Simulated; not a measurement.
# LuP3O9: field gradients as cell or settings change

How sensitive are the quadrupolar parameters of LuP3O9 to volume, strain and displaced or swapped atoms? The cell is a computed entry of the Materials Project.

Method: DFT, PBE, plane-wave PAW, default files, scalar-relativistic.

2 further runs of the same task are left out: 1 that didn't finish, 1 set aside as unsound or not needed.

## Step 1: The structure to begin with

Symmetry: Cc, No. 9, monoclinic system. The conventional cell has a = 13.934 Å, b = 6.669 Å, c = 9.894 Å, α = 90.00°, β = 127.25°, γ = 90.00°. Around Lu (site symmetry 1) lie 6 O at 2.15 to 2.18 Å. Around P (site symmetry 1) lie 4 O at 1.48 to 1.59 Å. P (site symmetry 1) is surrounded by 4 O at 1.48 to 1.58 Å. O (site symmetry 1) has 1 P at 1.48 Å as nearest neighbours. O (site symmetry 1) is surrounded by 2 P at 1.59 Å. Around O (site symmetry 1) lie 2 P at 1.58 Å. O (site symmetry 1) is surrounded by 2 P at 1.57 to 1.58 Å. Only part of the 13 independent sites is listed.

As a file:

```
CELL_PARAMETERS angstrom
6.96711 -3.33467 0.00000
6.96711 3.33467 0.00000
-5.98892 0.00000 7.87516
ATOMIC_POSITIONS crystal
Lu 0.39274 0.86299 0.35530
Lu 0.86299 0.39274 0.85530
P 0.44547 0.29558 0.08353
P 0.89131 0.06776 0.02298
P 0.06776 0.89131 0.52298
P 0.88158 0.67407 0.68941
P 0.29558 0.44547 0.58353
P 0.67407 0.88158 0.18941
O 0.04101 0.00729 0.18341
O 0.62831 0.13982 0.98288
O 0.12478 0.49205 0.65469
O 0.83519 0.96225 0.37242
O 0.21082 0.35230 0.95571
O 0.00729 0.04101 0.68341
O 0.89373 0.24544 0.00578
O 0.24544 0.89373 0.50578
O 0.48942 0.49158 0.22858
O 0.49205 0.12478 0.15469
O 0.13982 0.62831 0.48288
O 0.71727 0.80554 0.56479
O 0.80383 0.54850 0.69842
O 0.35230 0.21082 0.45571
O 0.49158 0.48942 0.72858
O 0.96225 0.83519 0.87242
O 0.54850 0.80383 0.19842
O 0.80554 0.71727 0.06479
```

## Step 2: Relaxation of the positions

Contents of input.yaml:

```yaml
crystal:
  lattice:
    - [6.9671066402, -3.3346705, 0.0]
    - [6.9671066402, 3.3346705, 0.0]
    - [-5.9889174877, 0.0, 7.8751620752]
  atoms:
    - { symbol: Lu, position: [0.39273739, 0.86299052, 0.35529769] }
    - { symbol: Lu, position: [0.86299052, 0.39273739, 0.85529769] }
    - { symbol: P, position: [0.44547069, 0.29558002, 0.08352823] }
    - { symbol: P, position: [0.89131011, 0.0677558, 0.02297717] }
    - { symbol: P, position: [0.0677558, 0.89131011, 0.52297717] }
    - { symbol: P, position: [0.88157882, 0.67406784, 0.68941048] }
    - { symbol: P, position: [0.29558002, 0.44547069, 0.58352823] }
    - { symbol: P, position: [0.67406784, 0.88157882, 0.18941048] }
    - { symbol: O, position: [0.04101106, 0.00728917, 0.183415] }
    - { symbol: O, position: [0.6283144, 0.13981643, 0.98288013] }
    - { symbol: O, position: [0.12477744, 0.49204727, 0.65469007] }
    - { symbol: O, position: [0.83518773, 0.96225143, 0.3724239] }
    - { symbol: O, position: [0.21081807, 0.35229681, 0.95571264] }
    - { symbol: O, position: [0.00728917, 0.04101106, 0.683415] }
    - { symbol: O, position: [0.89372855, 0.24544033, 0.00578017] }
    - { symbol: O, position: [0.24544033, 0.89372855, 0.50578017] }
    - { symbol: O, position: [0.4894151, 0.49158075, 0.22857505] }
    - { symbol: O, position: [0.49204727, 0.12477744, 0.15469007] }
    - { symbol: O, position: [0.13981643, 0.6283144, 0.48288013] }
    - { symbol: O, position: [0.71726746, 0.80553802, 0.56478747] }
    - { symbol: O, position: [0.80383016, 0.54849866, 0.69842301] }
    - { symbol: O, position: [0.35229681, 0.21081807, 0.45571264] }
    - { symbol: O, position: [0.49158075, 0.4894151, 0.72857505] }
    - { symbol: O, position: [0.96225143, 0.83518773, 0.8724239] }
    - { symbol: O, position: [0.54849866, 0.80383016, 0.19842301] }
    - { symbol: O, position: [0.80553802, 0.71726746, 0.06478747] }
kpoints:
  mp_grid: { grid: [4, 4, 3] }
scf:
  occupations: { method: fermi_dirac, width: 0.02 }
hamiltonian:
  xc: pbe
  pseudopotentials: { kind: paw }
output:
  forces: true
  stress: true
  populations: true
  efg:
    quadrupole_moments_barn: { Lu: 3.49, O: -0.02558 }
    contact_densities: true
relax:
  f_tol: 0.02
  max_steps: 60
```

Run with:

```bash
dft run input.yaml --threads 4 --pin off --max-ram 8192MiB --backend cpu --events-out ev --progress --plain --runs-dir out
```

Standard output:

```text
Warning: output.stress: scf.convergence.dr2_threshold = 1e-7 eV (the SCF's general default) is looser than the 2.6e-9 eV advised for a printed stress (1e-10 eV for each atom of the cell: 26). What an SCF threshold leaves in a stress goes as its square root, and in the free energy as the threshold itself, and one threshold admits the most on a small cell: of the crystals measured, under no hybrid functional and no lock of the moments, on runs that ended without the residual-converged pass, on stresses that held no estimate of that error, the worst erred by over 100 MPa in a component at 1e-7 eV an atom and by under 5 at 1e-10. Every solve of this run answers to scf.convergence.dr2_threshold, and the tensor of one is reported: a single SCF on the reported geometry and on this run's grids (its basis.xc_grid and basis.ecutrho_ratio typed), with scf.convergence.dr2_threshold at 2.6e-9 eV or tighter, prints it and tightens no other solve. Else set scf.convergence.dr2_threshold to 2.6e-9 eV or tighter. The threshold is an SCF's pass mark: one that does not reach it within its budget of iterations ends unconverged, or closes short of it on a stop that the run arms, and scf.convergence.dr2_threshold's page says what that costs each kind of run
Warning: RAYON_NUM_THREADS=4 ignored (pool sized by the plan → 4); use --threads N
Lu: projections on atomic orbitals take those of the free atom [Kr 4d10] 4f14 5s2 5p6 5d1 6s2, of charge +0.00 (hamiltonian.pseudopotentials.projection_atoms); the dataset's partial waves leave at most 5.1e-5 of an orbital's norm unspanned inside its sphere
Lu: output.efg is read without spin–orbit coupling, which moves field gradients at and beside such atoms by some per cent and up to a factor of two; PAW files take it under magnetization.noncollinear and magnetization.spin_orbit
Engine: dft, x86_64-unknown-linux-gnu
Pseudopotentials: kind: paw
Pseudopotential: Lu, paw, valence charge 25, recommended cutoff 420 eV (normal), Lu.paw
Pseudopotential: P, paw, valence charge 5, recommended cutoff 420 eV (normal), P.paw
Pseudopotential: O, paw, valence charge 6, recommended cutoff 420 eV (normal), O.paw
Functional definition: PBE
  parameter kappa = 0.804
  parameter beta = 0.06672455060314922
  exchange = pbe_x(kappa = kappa, mu = beta*pi^2/3)
  correlation = pbe_c(beta = beta)
Crystal: 26 atoms, lattice volume = 365.927 Å³
Basis set: ecut = 420 eV, 7149 PW (Γ), exchange–correlation on 108×108×144 points (8 copies of the dense FFT grid, shifted against one another)
Bands: 120, of which v1, the nominal top of the filled ones, is band 94 counted from 1 (93 counted from 0)
Symmetry: 2 space group operations
Space group: Cc (ITA 9), of the structure as read, at distance tolerance 7.2e-5 Å
k-points: 17 of 48 (time reversal used)
Non-local potential: Lu, projectors of the file, l = 0: 3, l = 1: 2, l = 2: 2, l = 3: 3
Non-local potential: P, projectors of the file, l = 0: 2, l = 1: 2, l = 2: 2
Non-local potential: O, projectors of the file, l = 0: 2, l = 1: 2, l = 2: 1
PAW form: soft (Blöchl's): semilocal exchange-correlation on the pseudo side does not see the compensation charge
PAW one-centre angular grid: Lu, 590 points (default); XC on 64 Gauss nodes
PAW one-centre angular grid: P, 110 points (default); XC on 64 Gauss nodes
PAW one-centre angular grid: O, 110 points (default); XC on 64 Gauss nodes
Initial density: superposition of atomic densities (neutral atoms: chi_scale 0, normalization atom), corrected by the library's trained network
Initial wavefunctions: pseudopotential atomic-orbital guess
Functional: x = pbe(κ = 0.804, μ = 0.2195149727645171), c = pbe(β = 0.06672455060314922)
SCF iter   1: F=—  HF=-44232.711574 eV  |F-HF|=—  |Δ(HF+E_count)|=         —  Δρ=2.25e-3  dr2=2.75e-2  ethr=1.77e-3  ⟨swp⟩=7.9  Hψ=10205  notcnv=0  defer=185
preconditioner: auto → Resta (q_TF=auto, 2.442 Å⁻¹)  ε∞=3.6  [insulator: Δε(μ)=5.795 eV  Ē_g=16.268 eV  σ=0.020 eV  W_gap=1.00  n_scr=82 (ndim 8)  ℏωp=26.3 eV  f_vac=0.229  D(μ)=0.00/eV (n_scr^D=0)  ε∞_Penn≈3.6]
SCF iter   2: F=—  HF=-44232.711546 eV  |F-HF|=—  |Δ(HF+E_count)|=   2.87e-5  Δρ=1.22e-3  dr2=7.41e-3  ethr=1.46e-5  ⟨swp⟩=3.0  Hψ=4132  notcnv=0  defer=300
SCF iter   3: F=—  HF=-44232.712063 eV  |F-HF|=—  |Δ(HF+E_count)|=   5.17e-4  Δρ=5.69e-4  dr2=1.41e-3  ethr=3.94e-6  ⟨swp⟩=2.7  Hψ=3092  notcnv=0  defer=300
SCF iter   4: F=—  HF=-44232.711801 eV  |F-HF|=—  |Δ(HF+E_count)|=   2.62e-4  Δρ=2.48e-4  dr2=2.34e-4  ethr=7.48e-7  ⟨swp⟩=2.1  Hψ=3479  notcnv=0  defer=300
SCF iter   5: F=—  HF=-44232.711784 eV  |F-HF|=—  |Δ(HF+E_count)|=   1.69e-5  Δρ=9.74e-5  dr2=5.41e-5  ethr=1.25e-7  ⟨swp⟩=2.0  Hψ=3510  notcnv=0  defer=300
SCF iter   6: F=—  HF=-44232.711763 eV  |F-HF|=—  |Δ(HF+E_count)|=   2.12e-5  Δρ=4.65e-5  dr2=1.30e-5  ethr=2.88e-8  ⟨swp⟩=2.2  Hψ=3392  notcnv=0  defer=300
SCF iter   7: F=-44232.711763 eV  HF=-44232.711762 eV  |F-HF|=8.86e-7  |Δ(HF+E_count)|=   4.65e-7  Δρ=2.11e-5  dr2=2.23e-6  ethr=5.32e-9  ⟨swp⟩=5.1  Hψ=6571  notcnv=0
SCF 1 converged in 7 iterations: F = -44232.711763 eV  dr2 = 2.23e-6
relax step   1: F+E_penalty+E_count = -44232.71176325 eV  Δ(F+E_penalty+E_count) = +0.000e0 eV  max|allowed force component| = 6.163e-1 eV/Å  Δτ_max = 0.0000 Å  (7 SCF iters, dr2 threshold 1.00e-5 eV, accepted)
[... from here on, the SCF cycles and remarks between the steps are left out ...]
relax step   2: F+E_penalty+E_count = -44232.81905823 eV  Δ(F+E_penalty+E_count) = -1.073e-1 eV  max|allowed force component| = 4.303e-1 eV/Å  Δτ_max = 0.0317 Å  (5 SCF iters, dr2 threshold 2.37e-5 eV, accepted)
relax step   3: F+E_penalty+E_count = -44232.92321467 eV  Δ(F+E_penalty+E_count) = -1.042e-1 eV  max|allowed force component| = 1.757e-1 eV/Å  Δτ_max = 0.0707 Å  (8 SCF iters, dr2 threshold 1.16e-5 eV, accepted)
relax step   4: F+E_penalty+E_count = -44232.90266206 eV  Δ(F+E_penalty+E_count) = +2.055e-2 eV  max|allowed force component| = 4.936e-1 eV/Å  Δτ_max = 0.1391 Å  (8 SCF iters, dr2 threshold 5.14e-6 eV, rejected (line search))
relax step   5: F+E_penalty+E_count = -44232.95471336 eV  Δ(F+E_penalty+E_count) = -3.150e-2 eV  max|allowed force component| = 1.180e-1 eV/Å  Δτ_max = 0.0573 Å  (10 SCF iters, accepted)
relax step   6: F+E_penalty+E_count = -44232.95959133 eV  Δ(F+E_penalty+E_count) = -4.878e-3 eV  max|allowed force component| = 8.397e-2 eV/Å  Δτ_max = 0.0514 Å  (7 SCF iters, dr2 threshold 2.32e-6 eV, accepted)
relax step   7: F+E_penalty+E_count = -44232.96157752 eV  Δ(F+E_penalty+E_count) = -1.986e-3 eV  max|allowed force component| = 3.344e-2 eV/Å  Δτ_max = 0.0224 Å  (6 SCF iters, dr2 threshold 3.18e-6 eV, accepted)
relax step   8: F+E_penalty+E_count = -44232.96213322 eV  Δ(F+E_penalty+E_count) = -5.557e-4 eV  max|allowed force component| = 3.160e-2 eV/Å  Δτ_max = 0.0112 Å  (8 SCF iters, accepted)
relax step   9: F+E_penalty+E_count = -44232.96223053 eV  Δ(F+E_penalty+E_count) = -9.731e-5 eV  max|allowed force component| = 1.070e-2 eV/Å  Δτ_max = 0.0037 Å  (7 SCF iters, accepted)
NSCF: frozen V_eff on 17 k-points
the band table was solved once a step of the walk had ended and its energy, with any forces and stress, was formed, with the checks that follow a solve (11341 applications of the Hamiltonian). They found nothing against the state; the energy, forces and stress were not computed again (output.eigenvalues in the input reference)
SCF converged after 7 iterations
Free energy (F): -44232.962231 eV
Harris-Foulkes:  -44232.962231 eV  (|F-HF|=1.40e-9)
Internal energy: -44232.962231 eV  (E = F + TS)
E sigma→0 (E₀):  -44232.962231 eV
Fermi energy:    6.172685 eV
--- Per-component energies (eV) ---
[... 14 lines left out ...]
--- Forces (eV/Å), atoms counted from 1 ---
  atom   1  Lu     0.00575265    -0.00483051    -0.00426544
  atom   2  Lu     0.00575265     0.00483051    -0.00426544
  atom   3  P     -0.00852278     0.00556899     0.01070655
  atom   4  P      0.00033614     0.00185043    -0.00654727
  atom   5  P      0.00033614    -0.00185043    -0.00654727
  atom   6  P     -0.00284249    -0.00341143    -0.00563416
[... 20 lines left out ...]
  max |Σ_I F_I| component: 3.29e-4 eV/Å
--- Stress (GPa, compression-positive) ---
        3.025254       0.000000      -0.567808
        0.000000       2.428213      -0.000000
       -0.567810      -0.000000       2.182878
  P = ⅓ Tr σ = 2.5454 GPa (25.454 kbar)
--- PAW observables at the nuclei: V_zz in 10²¹ V/m², potentials from the cell's mean, atoms counted from 1 ---
  atom   1  Lu V_zz =    -6.764276   η = 0.7229   by run symmetry: allowed   C_q = -570.8225 MHz
            electrostatic potential = -13861.642630 V   contact ρ = 6964805.843056 e/Å³
  atom   2  Lu V_zz =    -6.764276   η = 0.7229   by run symmetry: allowed   C_q = -570.8225 MHz
            electrostatic potential = -13861.642630 V   contact ρ = 6964805.843056 e/Å³
  atom   3  P  V_zz =    -6.540627   η = 0.7225   by run symmetry: allowed
            electrostatic potential = -1487.623652 V   contact ρ = 16007.326599 e/Å³
  atom   4  P  V_zz =    -6.591801   η = 0.5938   by run symmetry: allowed
            electrostatic potential = -1487.561376 V   contact ρ = 16007.306094 e/Å³
  atom   5  P  V_zz =    -6.591801   η = 0.5938   by run symmetry: allowed
            electrostatic potential = -1487.561376 V   contact ρ = 16007.306094 e/Å³
  atom   6  P  V_zz =    -6.356961   η = 0.5598   by run symmetry: allowed
            electrostatic potential = -1487.653647 V   contact ρ = 16007.346191 e/Å³
  atom   7  P  V_zz =    -6.540627   η = 0.7225   by run symmetry: allowed
            electrostatic potential = -1487.623652 V   contact ρ = 16007.326599 e/Å³
  atom   8  P  V_zz =    -6.356961   η = 0.5598   by run symmetry: allowed
            electrostatic potential = -1487.653647 V   contact ρ = 16007.346191 e/Å³
  atom   9  O  V_zz =    +9.250773   η = 0.2694   by run symmetry: allowed   C_q = -5.7218 MHz
            electrostatic potential = -620.060605 V   contact ρ = 2156.260601 e/Å³
  atom  10  O  V_zz =   +13.853520   η = 0.4208   by run symmetry: allowed   C_q = -8.5687 MHz
            electrostatic potential = -618.371497 V   contact ρ = 2155.158217 e/Å³
  atom  11  O  V_zz =   +14.120871   η = 0.3650   by run symmetry: allowed   C_q = -8.7341 MHz
            electrostatic potential = -618.473416 V   contact ρ = 2154.804358 e/Å³
  atom  12  O  V_zz =   +14.546814   η = 0.3757   by run symmetry: allowed   C_q = -8.9975 MHz
            electrostatic potential = -618.445614 V   contact ρ = 2154.533963 e/Å³
  atom  13  O  V_zz =    +9.252005   η = 0.1893   by run symmetry: allowed   C_q = -5.7226 MHz
            electrostatic potential = -620.225819 V   contact ρ = 2156.221070 e/Å³
  atom  14  O  V_zz =    +9.250773   η = 0.2694   by run symmetry: allowed   C_q = -5.7218 MHz
            electrostatic potential = -620.060605 V   contact ρ = 2156.260601 e/Å³
  atom  15  O  V_zz =    +9.158418   η = 0.0127   by run symmetry: allowed   C_q = -5.6647 MHz
            electrostatic potential = -620.055297 V   contact ρ = 2156.158933 e/Å³
  atom  16  O  V_zz =    +9.158418   η = 0.0127   by run symmetry: allowed   C_q = -5.6647 MHz
            electrostatic potential = -620.055297 V   contact ρ = 2156.158933 e/Å³
  atom  17  O  V_zz =    +9.250129   η = 0.0779   by run symmetry: allowed   C_q = -5.7214 MHz
            electrostatic potential = -619.988961 V   contact ρ = 2156.294152 e/Å³
  atom  18  O  V_zz =   +14.120871   η = 0.3650   by run symmetry: allowed   C_q = -8.7341 MHz
            electrostatic potential = -618.473416 V   contact ρ = 2154.804358 e/Å³
  atom  19  O  V_zz =   +13.853520   η = 0.4208   by run symmetry: allowed   C_q = -8.5687 MHz
            electrostatic potential = -618.371497 V   contact ρ = 2155.158217 e/Å³
  atom  20  O  V_zz =    +8.782461   η = 0.1037   by run symmetry: allowed   C_q = -5.4321 MHz
            electrostatic potential = -620.092244 V   contact ρ = 2156.514131 e/Å³
  atom  21  O  V_zz =    +8.973918   η = 0.1492   by run symmetry: allowed   C_q = -5.5506 MHz
            electrostatic potential = -620.154890 V   contact ρ = 2156.401511 e/Å³
  atom  22  O  V_zz =    +9.252005   η = 0.1893   by run symmetry: allowed   C_q = -5.7226 MHz
            electrostatic potential = -620.225819 V   contact ρ = 2156.221070 e/Å³
  atom  23  O  V_zz =    +9.250129   η = 0.0779   by run symmetry: allowed   C_q = -5.7214 MHz
            electrostatic potential = -619.988961 V   contact ρ = 2156.294152 e/Å³
  atom  24  O  V_zz =   +14.546814   η = 0.3757   by run symmetry: allowed   C_q = -8.9975 MHz
            electrostatic potential = -618.445614 V   contact ρ = 2154.533963 e/Å³
  atom  25  O  V_zz =    +8.973918   η = 0.1492   by run symmetry: allowed   C_q = -5.5506 MHz
            electrostatic potential = -620.154890 V   contact ρ = 2156.401511 e/Å³
  atom  26  O  V_zz =    +8.782461   η = 0.1037   by run symmetry: allowed   C_q = -5.4321 MHz
            electrostatic potential = -620.092244 V   contact ρ = 2156.514131 e/Å³
--- Band table (eV; the first three rows and the last of 17) ---
[... 4 lines left out ...]
--- Relaxed structure (9 steps of the walk, 8 accepted, 0 SCFs on fresh bases) ---
  F+E_penalty+E_count = -44232.96223053 eV   max|allowed force component| = 1.070e-2 eV/Å
  atoms:
    - { symbol: Lu, position: [0.3974841891085403, 0.8590198056009752, 0.3569692009700268] }
    - { symbol: Lu, position: [0.8590198056009752, 0.3974841891085403, 0.856969200970027] }
    - { symbol: P, position: [0.4468006892125621, 0.2919601690219231, 0.0797498043351344] }
    - { symbol: P, position: [0.8958671153071278, 0.06270319782080938, 0.024497687367066152] }
    - { symbol: P, position: [0.06270319782080933, 0.8958671153071277, 0.5244976873670664] }
    - { symbol: P, position: [0.8824264613108622, 0.6744985991892016, 0.6904954871642458] }
    - { symbol: P, position: [0.2919601690219232, 0.4468006892125622, 0.5797498043351345] }
    - { symbol: P, position: [0.6744985991892016, 0.8824264613108621, 0.19049548716424583] }
    - { symbol: O, position: [0.039342169748971687, 0.011732828577554047, 0.19011054457477589] }
    - { symbol: O, position: [0.6296645006327299, 0.12652550820204533, 0.9744720256723004] }
    - { symbol: O, position: [0.11993307234760756, 0.47700991079840893, 0.6436285585691921] }
    - { symbol: O, position: [0.820736653224544, 0.9833243947766751, 0.3787779268721185] }
    - { symbol: O, position: [0.20934370415752754, 0.36230452873091124, 0.9521010497707535] }
    - { symbol: O, position: [0.011732828577554033, 0.0393421697489717, 0.6901105445747758] }
    - { symbol: O, position: [0.895215205989744, 0.24424834167656134, 0.007482267422180142] }
    - { symbol: O, position: [0.24424834167656143, 0.895215205989744, 0.5074822674221802] }
    - { symbol: O, position: [0.505533692998945, 0.47884528279703364, 0.23145787506121937] }
    - { symbol: O, position: [0.4770099107984089, 0.11993307234760749, 0.14362855856919202] }
    - { symbol: O, position: [0.1265255082020453, 0.6296645006327299, 0.4744720256723005] }
    - { symbol: O, position: [0.7189064824042306, 0.8217976173078061, 0.574458102686591] }
    - { symbol: O, position: [0.7909186869965934, 0.5544572220601087, 0.6937004795343961] }
    - { symbol: O, position: [0.36230452873091124, 0.2093437041575276, 0.4521010497707536] }
    - { symbol: O, position: [0.47884528279703353, 0.5055336929989449, 0.7314578750612194] }
    - { symbol: O, position: [0.9833243947766752, 0.8207366532245441, 0.8787779268721189] }
    - { symbol: O, position: [0.5544572220601087, 0.7909186869965934, 0.1937004795343961] }
    - { symbol: O, position: [0.821797617307806, 0.7189064824042305, 0.07445810268659094] }
--- Löwdin populations: 26 sites ---
  site symbol       q [e]
[... 26 lines left out ...]
  spilling = 0.012734 (of n_electrons = 188.000000)
```

Wall time 72 s (4 threads of an x86-64 CPU, shared host); peak memory 1.8 GiB.

Relaxation path:

| step | energy change (eV) | largest force component (eV/Å) |
| --- | --- | --- |
| 1 | 0.0000 | 0.616 |
| 2 | -0.1073 | 0.430 |
| 3 | -0.2115 | 0.176 |
| 4 (rejected) | -0.1909 | 0.494 |
| 5 | -0.2429 | 0.118 |
| 6 | -0.2478 | 0.084 |
| 7 | -0.2498 | 0.033 |
| 8 | -0.2504 | 0.032 |
| 9 | -0.2505 | 0.011 |

Largest displacement: 0.129 Å (atom 24 and its like, O); mean 0.070 Å.

The run ends with gap on the mesh 5.67 eV, largest force 0.015 eV/Å, pressure 2.5 GPa.

The printed gradients, by site:

```tsv
site	atoms	first shell	V_zz (10²¹ V/m²)	η	C_Q (MHz)
Lu	1, 2	6 O at 2.18–2.22 Å	-6.76	0.72	-571 (¹⁷⁵Lu)
P3	3, 7	4 O at 1.49–1.61 Å	-6.54	0.72	–
P4	4, 5	4 O at 1.50–1.61 Å	-6.59	0.59	–
P6	6, 8	4 O at 1.50–1.60 Å	-6.36	0.56	–
O9	9, 14	1 P at 1.50 Å, 1 Lu at 2.19 Å, angle 144°	9.25	0.27	-5.72 (¹⁷O)
O10	10, 19	2 P at 1.61 Å, angle 133°	13.85	0.42	-8.57 (¹⁷O)
O11	11, 18	2 P at 1.60–1.61 Å, angle 139°	14.12	0.37	-8.73 (¹⁷O)
O12	12, 24	2 P at 1.60 Å, angle 141°	14.55	0.38	-9.00 (¹⁷O)
O13	13, 22	1 P at 1.49 Å, 1 Lu at 2.20 Å, angle 146°	9.25	0.19	-5.72 (¹⁷O)
O15	15, 16	1 P at 1.50 Å, 1 Lu at 2.18 Å, angle 152°	9.16	0.01	-5.66 (¹⁷O)
O17	17, 23	1 P at 1.50 Å, 1 Lu at 2.22 Å, angle 147°	9.25	0.08	-5.72 (¹⁷O)
O20	20, 26	1 P at 1.50 Å, 1 Lu at 2.20 Å, angle 137°	8.78	0.10	-5.43 (¹⁷O)
O21	21, 25	1 P at 1.50 Å, 1 Lu at 2.18 Å, angle 140°	8.97	0.15	-5.55 (¹⁷O)
```

Conventions: |V_zz| ≥ |V_yy| ≥ |V_xx|, η = (V_xx − V_yy)/V_zz, C_Q = eQV_zz/h. Nuclear quadrupole moments: year-2017 set (Pyykkö). A dash under C_Q marks elements without a common quadrupolar isotope.

Direction of the V_zz axis (Cartesian unit vector):

| site | atom | x | y | z |
| --- | --- | --- | --- | --- |
| Lu | 1 | 0.92 | -0.13 | -0.36 |
| P3 | 3 | 0.48 | -0.27 | 0.83 |
| P4 | 4 | 0.66 | 0.49 | -0.57 |
| P6 | 6 | 0.82 | 0.41 | -0.39 |
| O9 | 9 | -0.19 | -0.49 | 0.85 |
| O10 | 10 | -0.63 | 0.76 | 0.17 |
| O11 | 11 | -0.65 | 0.70 | 0.29 |
| O12 | 12 | 0.26 | -0.42 | 0.87 |
| O13 | 13 | -0.34 | 0.68 | -0.65 |
| O15 | 15 | 0.91 | 0.39 | -0.14 |

(Continued in part 2 of 3.)
